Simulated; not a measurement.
# LiBH4: a trial structure relaxed

Where does this trial cell of LiBH4 go when cell and atoms are let free?

Method: DFT PBE, scalar-relativistic, plane waves, PAW.

## Step 1: The starting structure

It takes space group P2/m (No. 10, monoclinic). The conventional cell has a = 4.494 Å, b = 2.584 Å, c = 4.679 Å, α = 90.00°, β = 90.21°, γ = 90.00°. Li (site symmetry 2/m) has 6 H at 1.89 Å as nearest neighbours. B (site symmetry 2/m) has 6 H at 1.82 Å as nearest neighbours. Around H (site symmetry m) lie 1 B at 1.82 Å and 2 Li at 1.89 Å. Around H (site symmetry m) lie 2 B at 1.82 Å and 1 Li at 1.89 Å.

As a file:

```
CELL_PARAMETERS angstrom
4.49389 0.00000 0.00000
0.00000 2.58445 0.00000
-0.01734 0.00000 4.67853
ATOMIC_POSITIONS crystal
Li 0.50000 0.50000 0.00000
B 0.00000 0.00000 0.00000
H 0.32136 0.00000 0.23905
H 0.15363 0.50000 0.76939
H 0.84637 0.50000 0.23061
H 0.67864 0.00000 0.76095
```

Recipe of the guess: species swapped into a database cell of ZrTiSe4 (P2/m, No. 10), with Li on the Zr sites, B on the Ti sites and H on the Se sites. The dimensions are guesses.

## Step 2: Probe: one point on a coarse mesh

input.yaml reads:

```yaml
crystal:
  lattice:
    - [4.49388585, 0.0, 0.0]
    - [0.0, 2.58445387, 0.0]
    - [-0.0173417, 0.0, 4.67852989]
  atoms:
    - { symbol: Li, position: [0.5, 0.5, 0.0] }
    - { symbol: B, position: [0.0, 0.0, 0.0] }
    - { symbol: H, position: [0.321358, 0.0, 0.239052] }
    - { symbol: H, position: [0.153625, 0.5, 0.76938999] }
    - { symbol: H, position: [0.846375, 0.5, 0.23061001] }
    - { symbol: H, position: [0.678642, 0.0, 0.760948] }
basis:
  ecutwfc: 420
kpoints:
  mp_grid: { grid: [4, 6, 4] }
hamiltonian:
  xc: pbe
scf:
  occupations: { method: gaussian, width: 0.1 }
  lower_state_search: "off"
output:
  forces: true
  stress: true
  eigenvalues: true
```

The run is started by

```console
> dft run input.yaml --threads 1 --pin off --max-ram 2048MiB --backend cpu --events-out ev --progress --plain --runs-dir out
```

What it wrote (excerpt; [...] marks lines left out):

```text
Warning: RAYON_NUM_THREADS=1 ignored (pool sized by the plan → 1); use --threads N
[...]
Pseudopotentials: kind: paw
Pseudopotential: Li, paw, valence charge 3, recommended cutoff 420 eV (normal), Li.paw
Pseudopotential: B, paw, valence charge 3, recommended cutoff 420 eV (normal), B.paw
Pseudopotential: H, paw, valence charge 1, recommended cutoff 420 eV (normal), H.paw
Functional definition: PBE
[...]
Crystal: 6 atoms, lattice volume = 54.338 Å³
Basis set: ecut = 420 eV, 1065 PW (Γ), exchange–correlation on 64×36×64 points (8 copies of the dense FFT grid, shifted against one another)
Bands: 11, of which v1, the nominal top of the filled ones, is band 5 counted from 1 (4 counted from 0)
Symmetry: 4 space group operations
Space group: P2/m (ITA 10), of the structure as read, at distance tolerance 3.8e-5 Å
k-points: 40 of 96
[...]
SCF iter   1: F=—  HF=-420.318158 eV  |F-HF|=—  |Δ(HF+E_count)|=         —  Δρ=7.66e-3  dr2=4.68e-2  ethr=1.77e-3  ⟨swp⟩=5.0  Hψ=2557  notcnv=0
[...]
SCF iter   6: F=-420.307835 eV  HF=-420.307835 eV  |F-HF|=1.29e-9  |Δ(HF+E_count)|=   2.39e-8  Δρ=1.70e-6  dr2=3.08e-9  ethr=2.72e-10  ⟨swp⟩=3.5  Hψ=1493  notcnv=0
[...]
SCF converged after 6 iterations
Free energy (F): -420.307835 eV
[...]
E sigma→0 (E₀):  -420.307835 eV
Fermi energy:    0.278348 eV
[...]
--- Forces (eV/Å), atoms counted from 1 ---
  atom   1  Li     0.00000000     0.00000000     0.00000000
  atom   2  B      0.00000000     0.00000000     0.00000000
  atom   3  H     -1.74660970     0.00000000    -1.28801348
  atom   4  H     -1.11013058    -0.00000000     1.64195134
  atom   5  H      1.11013058     0.00000000    -1.64195134
  atom   6  H      1.74660970    -0.00000000     1.28801348
[...]
--- Stress (GPa, compression-positive) ---
      -18.315612       0.000000      -4.395413
        0.000000     -14.190142       0.000000
       -4.395412       0.000000     -19.161935
  P = ⅓ Tr σ = -17.2226 GPa (-172.226 kbar)
--- Band table (eV; the first three rows and the last of 40) ---
  k-point 0: bands = ["-44.7666", "-9.2881", "-4.3734", "-3.8933", "-1.2041", "2.0527", "3.8925", "5.9427", "6.1760", "7.3054"]
[...]
```

Run time: 1.5 s. Hardware: 1 thread of Arm Neoverse V1, shared host; peak memory 0.3 GiB.

Read-out: pressure -17.2 GPa, largest force 2.17 eV/Å, gap on this mesh 1.03 eV. A cheap, loose relaxation comes first.

## Step 3: Rough relaxation on the coarse mesh

input.yaml, as its differences from that of step 2:

```diff
@@ -25 +25,6 @@
   eigenvalues: true
+relax:
+  adjacent_minimum: "off"
+  f_tol: 0.04
+  max_steps: 70
+  cell: { stress_tol: 0.4 }
```

The run is started by

```console
> dft run input.yaml --threads 1 --pin off --max-ram 2048MiB --backend cpu --events-out ev --progress --plain --runs-dir out
```

What it wrote:

```text
Warning: RAYON_NUM_THREADS=1 ignored (pool sized by the plan → 1); use --threads N
Engine: dft, aarch64-unknown-linux-gnu
[... 5 set-up lines as earlier in the session ...]
  parameter kappa = 0.804
  parameter beta = 0.06672455060314922
  exchange = pbe_x(kappa = kappa, mu = beta*pi^2/3)
  correlation = pbe_c(beta = beta)
Crystal: 6 atoms, lattice volume = 54.338 Å³
Basis set: ecut = 420 eV, 1065 PW (Γ), exchange–correlation on 64×36×64 points (8 copies of the dense FFT grid, shifted against one another)
Bands: 11, of which v1, the nominal top of the filled ones, is band 5 counted from 1 (4 counted from 0)
[... 2 set-up lines as earlier in the session ...]
k-points: 40 of 96
Non-local potential: Li, projectors of the file, l = 0: 3, l = 1: 2, l = 2: 1
Non-local potential: B, projectors of the file, l = 0: 2, l = 1: 2, l = 2: 1
Non-local potential: H, projectors of the file, l = 0: 2, l = 1: 1
PAW form: soft (Blöchl's): semilocal exchange-correlation on the pseudo side does not see the compensation charge
PAW one-centre angular grid: Li, 110 points (default); XC on 64 Gauss nodes
PAW one-centre angular grid: B, 110 points (default); XC on 64 Gauss nodes
PAW one-centre angular grid: H, 110 points (default); XC on 64 Gauss nodes
Initial density: superposition of atomic densities (neutral atoms: chi_scale 0, normalization atom), corrected by the library's trained network
Initial wavefunctions: pseudopotential atomic-orbital guess
Functional: x = pbe(κ = 0.804, μ = 0.2195149727645171), c = pbe(β = 0.06672455060314922)
SCF iter   1: F=—  HF=-420.318158 eV  |F-HF|=—  |Δ(HF+E_count)|=         —  Δρ=7.66e-3  dr2=4.68e-2  ethr=1.77e-3  ⟨swp⟩=5.0  Hψ=2557  notcnv=0
preconditioner: auto → none  [insulator: Δε(μ)=1.190 eV  Ē_g=9.860 eV  σ=0.100 eV  W_gap=1.00  n_scr=8 (ndim 8)  ℏωp=14.2 eV  f_vac=0.000  D(μ)=0.00/eV (n_scr^D=0)  ε∞_Penn≈3.1]
SCF iter   2: F=—  HF=-420.308739 eV  |F-HF|=—  |Δ(HF+E_count)|=   9.42e-3  Δρ=3.22e-3  dr2=6.34e-3  ethr=4.68e-4  ⟨swp⟩=1.0  Hψ=761  notcnv=0  defer=1
SCF iter   3: F=—  HF=-420.307785 eV  |F-HF|=—  |Δ(HF+E_count)|=   9.54e-4  Δρ=4.88e-4  dr2=1.15e-4  ethr=6.34e-5  ⟨swp⟩=2.3  Hψ=544  notcnv=0  defer=1
SCF iter   4: F=—  HF=-420.307829 eV  |F-HF|=—  |Δ(HF+E_count)|=   4.45e-5  Δρ=9.76e-5  dr2=2.25e-6  ethr=1.15e-6  ⟨swp⟩=2.5  Hψ=547  notcnv=0  defer=1
SCF iter   5: F=—  HF=-420.307835 eV  |F-HF|=—  |Δ(HF+E_count)|=   5.99e-6  Δρ=6.22e-6  dr2=2.72e-8  ethr=2.25e-8  ⟨swp⟩=2.0  Hψ=545  notcnv=0  defer=1
SCF iter   6: F=-420.307835 eV  HF=-420.307835 eV  |F-HF|=1.29e-9  |Δ(HF+E_count)|=   2.39e-8  Δρ=1.70e-6  dr2=3.07e-9  ethr=2.72e-10  ⟨swp⟩=6.0  Hψ=1926  notcnv=0
SCF 1 converged in 6 iterations: F = -420.307835 eV  dr2 = 3.07e-9
relax step   1: F+E_penalty+E_count = -420.30783530 eV  Δ(F+E_penalty+E_count) = +0.000e0 eV  max|allowed force component| = 1.747e0 eV/Å  Δτ_max = 0.0000 Å  P = -17.223 GPa  Ω = 54.338 Å³  (6 SCF iters, dr2 threshold 1.00e-7 eV, accepted)
Crystal: 6 atoms, lattice volume = 49.549 Å³
Basis set: ecut = 420 eV, 991 PW (Γ), exchange–correlation on 64×36×64 points (8 copies of the dense FFT grid, shifted against one another)
Initial density: handed on by an earlier stage of this run
Initial wavefunctions: those handed on with the density
SCF iter   1: F=—  HF=-422.339363 eV  |F-HF|=—  |Δ(HF+E_count)|=         —  Δρ=2.30e-2  dr2=4.77e-1  ethr=3.10e-3  ⟨swp⟩=4.8  Hψ=2533  notcnv=0
preconditioner: auto → none  [insulator: Δε(μ)=0.927 eV  Ē_g=11.426 eV  σ=0.100 eV  W_gap=1.00  n_scr=8 (ndim 8)  ℏωp=14.9 eV  f_vac=0.000  D(μ)=0.00/eV (n_scr^D=0)  ε∞_Penn≈2.7]
SCF iter   2: F=—  HF=-422.222042 eV  |F-HF|=—  |Δ(HF+E_count)|=   1.17e-1  Δρ=1.18e-2  dr2=7.38e-2  ethr=3.10e-3  ⟨swp⟩=2.0  Hψ=953  notcnv=0  defer=50
SCF iter   3: F=—  HF=-422.204191 eV  |F-HF|=—  |Δ(HF+E_count)|=   1.79e-2  Δρ=4.74e-3  dr2=6.28e-3  ethr=7.38e-4  ⟨swp⟩=2.5  Hψ=693  notcnv=0  defer=50
SCF iter   4: F=—  HF=-422.203682 eV  |F-HF|=—  |Δ(HF+E_count)|=   5.09e-4  Δρ=7.14e-4  dr2=1.28e-4  ethr=6.28e-5  ⟨swp⟩=2.0  Hψ=500  notcnv=0  defer=50
SCF iter   5: F=—  HF=-422.203735 eV  |F-HF|=—  |Δ(HF+E_count)|=   5.31e-5  Δρ=6.32e-5  dr2=2.03e-6  ethr=1.28e-6  ⟨swp⟩=2.0  Hψ=570  notcnv=0  defer=50
SCF iter   6: F=-422.203736 eV  HF=-422.203736 eV  |F-HF|=6.79e-9  |Δ(HF+E_count)|=   3.50e-7  Δρ=7.37e-6  dr2=2.80e-8  ethr=6.00e-9  ⟨swp⟩=8.9  Hψ=2194  notcnv=0
SCF 2 converged in 6 iterations: F = -422.203736 eV  dr2 = 2.80e-8
relax step   2: F+E_penalty+E_count = -422.20373563 eV  Δ(F+E_penalty+E_count) = -1.896e0 eV  max|allowed force component| = 1.540e0 eV/Å  Δτ_max = 0.1992 Å  P = -12.300 GPa  Ω = 49.549 Å³  energy of the carried Pulay correction = +4.387e-3 eV  (6 SCF iters, dr2 threshold 6.00e-7 eV, accepted)
Crystal: 6 atoms, lattice volume = 45.987 Å³
Basis set: ecut = 420 eV, 895 PW (Γ), exchange–correlation on 64×36×64 points (8 copies of the dense FFT grid, shifted against one another)
SCF iter   1: F=—  HF=-423.212989 eV  |F-HF|=—  |Δ(HF+E_count)|=         —  Δρ=3.05e-2  dr2=6.28e-1  ethr=3.10e-3  ⟨swp⟩=4.5  Hψ=2548  notcnv=0  defer=1
preconditioner: auto → none  [insulator: Δε(μ)=0.410 eV  Ē_g=12.685 eV  σ=0.100 eV  W_gap=1.00  n_scr=8 (ndim 8)  ℏωp=15.5 eV  f_vac=0.000  D(μ)=0.00/eV (n_scr^D=0)  ε∞_Penn≈2.5]
SCF iter   2: F=—  HF=-423.034731 eV  |F-HF|=—  |Δ(HF+E_count)|=   1.78e-1  Δρ=1.14e-2  dr2=5.16e-2  ethr=3.10e-3  ⟨swp⟩=2.4  Hψ=991  notcnv=0  defer=53
SCF iter   3: F=—  HF=-423.022399 eV  |F-HF|=—  |Δ(HF+E_count)|=   1.23e-2  Δρ=5.25e-3  dr2=5.90e-3  ethr=5.16e-4  ⟨swp⟩=2.3  Hψ=673  notcnv=0  defer=53
SCF iter   4: F=—  HF=-423.021971 eV  |F-HF|=—  |Δ(HF+E_count)|=   4.28e-4  Δρ=8.21e-4  dr2=1.34e-4  ethr=5.90e-5  ⟨swp⟩=1.1  Hψ=405  notcnv=0  defer=53
SCF iter   5: F=—  HF=-423.022016 eV  |F-HF|=—  |Δ(HF+E_count)|=   4.49e-5  Δρ=7.91e-5  dr2=1.63e-6  ethr=1.34e-6  ⟨swp⟩=2.3  Hψ=581  notcnv=0  defer=53
SCF iter   6: F=-423.022016 eV  HF=-423.022016 eV  |F-HF|=1.17e-8  |Δ(HF+E_count)|=   7.35e-7  Δρ=1.05e-5  dr2=2.66e-8  ethr=6.00e-9  ⟨swp⟩=9.2  Hψ=2207  notcnv=0
SCF 3 converged in 6 iterations: F = -423.022016 eV  dr2 = 2.66e-8
relax step   3: F+E_penalty+E_count = -423.02201650 eV  Δ(F+E_penalty+E_count) = -8.183e-1 eV  max|allowed force component| = 2.939e-1 eV/Å  Δτ_max = 0.1942 Å  P = -2.340 GPa  Ω = 45.987 Å³  energy of the carried Pulay correction = +7.924e-3 eV  (6 SCF iters, dr2 threshold 6.00e-7 eV, accepted)
Crystal: 6 atoms, lattice volume = 45.892 Å³
Basis set: ecut = 420 eV, 881 PW (Γ), exchange–correlation on 64×36×64 points (8 copies of the dense FFT grid, shifted against one another)
iter 1 solved again at ethr=4.92e-4 eV; its pass at ethr=3.10e-3 eV (dr2=4.92e-2 eV) is discarded
SCF iter   1: F=—  HF=-423.060635 eV  |F-HF|=—  |Δ(HF+E_count)|=         —  Δρ=8.88e-3  dr2=5.08e-2  ethr=4.92e-4  ⟨swp⟩=1.1  Hψ=3167  notcnv=0
preconditioner: auto → none  [insulator: Δε(μ)=0.582 eV  Ē_g=12.765 eV  σ=0.100 eV  W_gap=1.00  n_scr=8 (ndim 8)  ℏωp=15.5 eV  f_vac=0.016  D(μ)=0.00/eV (n_scr^D=0)  ε∞_Penn≈2.5]
SCF iter   2: F=—  HF=-423.046834 eV  |F-HF|=—  |Δ(HF+E_count)|=   1.38e-2  Δρ=2.80e-3  dr2=3.48e-3  ethr=4.92e-4  ⟨swp⟩=2.3  Hψ=798  notcnv=0
SCF iter   3: F=—  HF=-423.046246 eV  |F-HF|=—  |Δ(HF+E_count)|=   5.88e-4  Δρ=1.54e-3  dr2=3.65e-4  ethr=3.48e-5  ⟨swp⟩=2.3  Hψ=570  notcnv=0
SCF iter   4: F=—  HF=-423.046418 eV  |F-HF|=—  |Δ(HF+E_count)|=   1.72e-4  Δρ=1.59e-4  dr2=4.79e-6  ethr=3.65e-6  ⟨swp⟩=1.1  Hψ=445  notcnv=0
SCF iter   5: F=-423.046420 eV  HF=-423.046420 eV  |F-HF|=1.71e-8  |Δ(HF+E_count)|=   2.56e-6  Δρ=1.01e-5  dr2=2.65e-8  ethr=6.00e-9  ⟨swp⟩=6.5  Hψ=2137  notcnv=0
SCF 4 converged in 5 iterations: F = -423.046420 eV  dr2 = 2.65e-8
relax step   4: F+E_penalty+E_count = -423.04642032 eV  Δ(F+E_penalty+E_count) = -2.440e-2 eV  max|allowed force component| = 1.849e-1 eV/Å  Δτ_max = 0.0597 Å  P = +0.942 GPa  Ω = 45.892 Å³  energy of the carried Pulay correction = +8.022e-3 eV  (5 SCF iters, dr2 threshold 6.00e-7 eV, accepted)
Crystal: 6 atoms, lattice volume = 46.069 Å³
Basis set: ecut = 420 eV, 893 PW (Γ), exchange–correlation on 64×36×64 points (8 copies of the dense FFT grid, shifted against one another)
iter 1 solved again at ethr=6.13e-5 eV; its pass at ethr=3.10e-3 eV (dr2=6.13e-3 eV) is discarded
SCF iter   1: F=—  HF=-423.054165 eV  |F-HF|=—  |Δ(HF+E_count)|=         —  Δρ=3.40e-3  dr2=6.13e-3  ethr=6.13e-5  ⟨swp⟩=1.0  Hψ=2867  notcnv=0
preconditioner: auto → none  [insulator: Δε(μ)=0.716 eV  Ē_g=12.621 eV  σ=0.100 eV  W_gap=1.00  n_scr=8 (ndim 8)  ℏωp=15.5 eV  f_vac=0.009  D(μ)=0.00/eV (n_scr^D=0)  ε∞_Penn≈2.5]
SCF iter   2: F=—  HF=-423.052540 eV  |F-HF|=—  |Δ(HF+E_count)|=   1.62e-3  Δρ=1.25e-3  dr2=5.56e-4  ethr=6.13e-5  ⟨swp⟩=2.3  Hψ=570  notcnv=0
SCF iter   3: F=—  HF=-423.052438 eV  |F-HF|=—  |Δ(HF+E_count)|=   1.02e-4  Δρ=6.15e-4  dr2=8.52e-5  ethr=5.56e-6  ⟨swp⟩=2.0  Hψ=551  notcnv=0
SCF iter   4: F=—  HF=-423.052431 eV  |F-HF|=—  |Δ(HF+E_count)|=   7.06e-6  Δρ=1.92e-4  dr2=7.99e-6  ethr=8.52e-7  ⟨swp⟩=1.0  Hψ=440  notcnv=0
SCF iter   5: F=-423.052430 eV  HF=-423.052430 eV  |F-HF|=1.04e-8  |Δ(HF+E_count)|=   4.29e-7  Δρ=2.81e-5  dr2=1.58e-7  ethr=6.00e-9  ⟨swp⟩=4.3  Hψ=2002  notcnv=0
SCF 5 converged in 5 iterations: F = -423.052430 eV  dr2 = 1.58e-7
relax step   5: F+E_penalty+E_count = -423.05243020 eV  Δ(F+E_penalty+E_count) = -6.010e-3 eV  max|allowed force component| = 2.317e-2 eV/Å  Δτ_max = 0.0173 Å  P = -0.030 GPa  Ω = 46.069 Å³  energy of the carried Pulay correction = +7.840e-3 eV  (5 SCF iters, dr2 threshold 6.00e-7 eV, accepted)
Crystal: 6 atoms, lattice volume = 46.129 Å³
Basis set: ecut = 420 eV, 889 PW (Γ), exchange–correlation on 64×36×64 points (8 copies of the dense FFT grid, shifted against one another)
iter 1 solved again at ethr=1.25e-6 eV; its pass at ethr=3.10e-3 eV (dr2=1.25e-4 eV) is discarded
SCF iter   1: F=—  HF=-423.053135 eV  |F-HF|=—  |Δ(HF+E_count)|=         —  Δρ=4.47e-4  dr2=1.20e-4  ethr=1.25e-6  ⟨swp⟩=2.0  Hψ=3016  notcnv=0
preconditioner: auto → none  [insulator: Δε(μ)=0.728 eV  Ē_g=12.639 eV  σ=0.100 eV  W_gap=1.00  n_scr=8 (ndim 8)  ℏωp=15.5 eV  f_vac=0.011  D(μ)=0.00/eV (n_scr^D=0)  ε∞_Penn≈2.5]
SCF iter   2: F=—  HF=-423.053137 eV  |F-HF|=—  |Δ(HF+E_count)|=   1.79e-6  Δρ=2.28e-4  dr2=1.56e-5  ethr=1.20e-6  ⟨swp⟩=2.2  Hψ=550  notcnv=0
SCF iter   3: F=—  HF=-423.053140 eV  |F-HF|=—  |Δ(HF+E_count)|=   3.28e-6  Δρ=1.03e-4  dr2=2.99e-6  ethr=1.56e-7  ⟨swp⟩=2.1  Hψ=572  notcnv=0
SCF iter   4: F=-423.053142 eV  HF=-423.053142 eV  |F-HF|=2.69e-8  |Δ(HF+E_count)|=   1.67e-6  Δρ=1.08e-5  dr2=3.06e-8  ethr=6.00e-9  ⟨swp⟩=5.5  Hψ=1988  notcnv=0
SCF 6 converged in 4 iterations: F = -423.053142 eV  dr2 = 3.06e-8
relax step   6: F+E_penalty+E_count = -423.05314181 eV  Δ(F+E_penalty+E_count) = -7.116e-4 eV  max|allowed force component| = 1.111e-2 eV/Å  Δτ_max = 0.0023 Å  P = -0.019 GPa  Ω = 46.129 Å³  energy of the carried Pulay correction = +7.778e-3 eV  (4 SCF iters, dr2 threshold 6.00e-7 eV, accepted)
Basis set: ecut = 420 eV, 889 PW (Γ), exchange–correlation on 60×36×60 points (8 copies of the dense FFT grid, shifted against one another)
Initial wavefunctions: pseudopotential atomic-orbital guess (no wavefunctions were taken with the density)
iter 1 solved again at ethr=9.33e-8 eV; its pass at ethr=3.10e-3 eV (dr2=9.33e-6 eV) is discarded
SCF iter   1: F=—  HF=-423.046069 eV  |F-HF|=—  |Δ(HF+E_count)|=         —  Δρ=4.58e-4  dr2=9.15e-6  ethr=9.33e-8  ⟨swp⟩=2.6  Hψ=3738  notcnv=0
preconditioner: auto → none  [insulator: Δε(μ)=0.729 eV  Ē_g=12.640 eV  σ=0.100 eV  W_gap=1.00  n_scr=8 (ndim 8)  ℏωp=15.5 eV  f_vac=0.010  D(μ)=0.00/eV (n_scr^D=0)  ε∞_Penn≈2.5]
SCF iter   2: F=—  HF=-423.046118 eV  |F-HF|=—  |Δ(HF+E_count)|=   4.95e-5  Δρ=2.32e-4  dr2=2.25e-6  ethr=9.15e-8  ⟨swp⟩=2.8  Hψ=611  notcnv=0
SCF iter   3: F=—  HF=-423.046136 eV  |F-HF|=—  |Δ(HF+E_count)|=   1.75e-5  Δρ=8.21e-6  dr2=3.75e-8  ethr=2.25e-8  ⟨swp⟩=2.0  Hψ=600  notcnv=0
SCF iter   4: F=-423.046136 eV  HF=-423.046136 eV  |F-HF|=1.35e-9  |Δ(HF+E_count)|=   4.85e-9  Δρ=2.83e-6  dr2=2.82e-9  ethr=3.84e-11  ⟨swp⟩=5.3  Hψ=1432  notcnv=0
SCF 7 converged in 4 iterations: F = -423.046136 eV  dr2 = 2.82e-9
relax step   7: F+E_penalty+E_count = -423.04613556 eV  Δ(F+E_penalty+E_count) = +7.006e-3 eV  max|allowed force component| = 1.145e-2 eV/Å  Δτ_max = 0.0000 Å  P = -0.094 GPa  Ω = 46.129 Å³  stress off target by 2.09e-1 GPa  SCF on the basis re-selected at this cell (its energy is not comparable with the rows above)  (4 SCF iters)
basis re-selected at this cell: Δ(F+E_penalty+E_count) = +7.006e-3 eV, ΔP = -0.076 GPa vs the last step (what re-selecting the basis moved, of the pressure what is left beyond the Pulay correction that the steps carried, after the strain that the cell walked since its last selection, with what the two solves' SCF thresholds leave and, on support functions, any second-order correction that the steps lacked; it is no measure of the basis error at this ecutwfc). The dense FFT grid was sized anew with the basis: this SCF ran on 30×18×30 points, the steps before it on 32×18×32, so part of this shift can come from that change (see relax.cell in the input reference). This SCF's stress stands 2.09e-1 GPa from its target on what of the cell is left free (relax.cell.stress_tol is 4.00e-1 GPa) and its largest allowed force component is 1.14e-2 eV/Å (relax.f_tol is 4.00e-2 eV/Å): within both
SCF converged after 4 iterations
Free energy (F): -423.046136 eV
Harris-Foulkes:  -423.046136 eV  (|F-HF|=1.35e-9)
Internal energy: -423.046136 eV  (E = F + TS)
E sigma→0 (E₀):  -423.046136 eV
Fermi energy:    1.642724 eV
--- Per-component energies (eV) ---
  E_band       = -123.361977
  E_kinetic    = 125.107699
  E_local      = -322.510260  (includes V_loc(G=0)·N_el)
  E_nonlocal   = -15.897484
  E_hartree    = 103.252385
  E_xc         = -79.027653
  E_vxc        = -98.726026  (∫ρ·V_xc dr)
  E_paw        = -101.537906  (= ΣΔE_a)
  E_vpaw       = -17.835064  (= ΣTr[D̂ρ^β])
  E_aug_tail   = -0.005106  (compensation charges beyond the density's cutoff)
  E_ewald      = -132.427811
  E_smearing   = -0.000000  (= −TS)
  E_closure    = 0.000000  (closes the sum)
  Σ components = -423.046136   (vs F -423.046136, Δ=0.00e0)
--- Forces (eV/Å), atoms counted from 1 ---
  atom   1  Li     0.00000000     0.00000000     0.00000000
  atom   2  B      0.00000000     0.00000000    -0.00000000
  atom   3  H     -0.00245785    -0.00000000    -0.01144748
  atom   4  H     -0.00455946     0.00000000     0.00415513
  atom   5  H      0.00455946     0.00000000    -0.00415513
  atom   6  H      0.00245785     0.00000000     0.01144748
  max |Σ_I F_I| component: 1.73e-18 eV/Å
--- Stress (GPa, compression-positive) ---
       -0.070250       0.000000      -0.029008
        0.000000      -0.208910      -0.000000
       -0.029007      -0.000000      -0.004073
  P = ⅓ Tr σ = -0.0944 GPa (-0.944 kbar)
--- Band table (eV; the first three rows and the last of 40) ---
  k-point 0: bands = ["-44.6049", "-10.7109", "-5.3004", "-4.1436", "0.9333", "4.1519", "7.0158", "7.0202", "8.2271", "10.8625", "13.3349"]
  k-point 1: bands = ["-44.6049", "-10.6238", "-5.4703", "-4.3421", "1.0787", "4.4482", "6.3283", "7.6325", "8.2373", "12.1674", "14.2556"]
  k-point 2: bands = ["-44.6049", "-10.5298", "-5.7041", "-4.4375", "1.1635", "4.6227", "5.7029", "8.2476", "10.0138", "11.1575", "13.8808"]
  k-point 39: bands = ["-44.5307", "-6.0082", "-4.7451", "-3.6568", "0.8991", "2.0076", "5.6945", "7.3156", "7.7561", "9.7896", "13.2126"]
--- Relaxed structure (6 steps of the walk, 6 accepted, 1 SCFs on fresh bases) ---
  F+E_penalty+E_count = -423.04613556 eV   max|allowed force component| = 1.145e-2 eV/Å   (the final SCF, on the basis selected at the relaxed cell)
  cell:  # Å, volume = 46.1292 Å³
    - [4.281537085749462, 2.3883220932052963e-17, -0.10756046489000094]
    - [1.3735347275434085e-17, 2.406923320322807, 2.4467461992122186e-17]
    - [-0.1285021473453996, 4.4200269664993573e-17, 4.479469572007059]
  atoms:
    - { symbol: Li, position: [0.5, 0.5, -1.734723475976807e-18] }
    - { symbol: B, position: [-1.0918115520889732e-18, -1.4903960691604342e-34, 4.943785097065494e-19] }
    - { symbol: H, position: [0.24454453560310782, 2.0578968864947188e-17, 0.18785520656400517] }
    - { symbol: H, position: [0.11084167985415426, 0.5, 0.8259240593075672] }
    - { symbol: H, position: [0.8891583201458456, 0.5, 0.17407594069243293] }
    - { symbol: H, position: [0.7554554643968918, -2.0578968864947185e-17, 0.812144793435995] }
```

Run time: 12 s. Hardware: 1 thread of Arm Neoverse V1, shared host; peak memory 0.31 GiB.

Step by step:

| step | E - E(step 1) (eV/cell) | largest force component (eV/Å) | pressure (GPa) | volume (Å³) |
| --- | --- | --- | --- | --- |
| 1 | 0.0000 | 1.7466 | -17.22 | 54.34 |
| 2 | -1.8959 | 1.5403 | -12.30 | 49.55 |
| 3 | -2.7142 | 0.2939 | -2.34 | 45.99 |
| 4 | -2.7386 | 0.1849 | 0.94 | 45.89 |
| 5 | -2.7446 | 0.0232 | -0.03 | 46.07 |
| 6 | -2.7453 | 0.0111 | -0.02 | 46.13 |
| 7 | -2.7383 | 0.0114 | -0.09 | 46.13 |

Step 1 is the start. Step 7 repeats the geometry before it on a plane-wave basis chosen anew for that cell, so its energy need not be comparable with the rows above.

|  | before | after | change |
| --- | --- | --- | --- |
| a (Å) | 4.494 | 4.283 | -4.7 % |
| b (Å) | 2.584 | 2.407 | -6.9 % |
| c (Å) | 4.679 | 4.481 | -4.2 % |
| β (°) | 90.21 | 93.08 | +3.2 % |
| volume (Å³/atom) | 9.06 | 7.69 | -15.1 % |
| shortest distance (Å) | 1.821 | 1.308 | -28.2 % |
| space group (0.01 Å) | P2/m | P2/m | same |

The run keeps the 4 symmetry operations of the start, so it could not have lowered the symmetry.

[end of part 1 of 2]
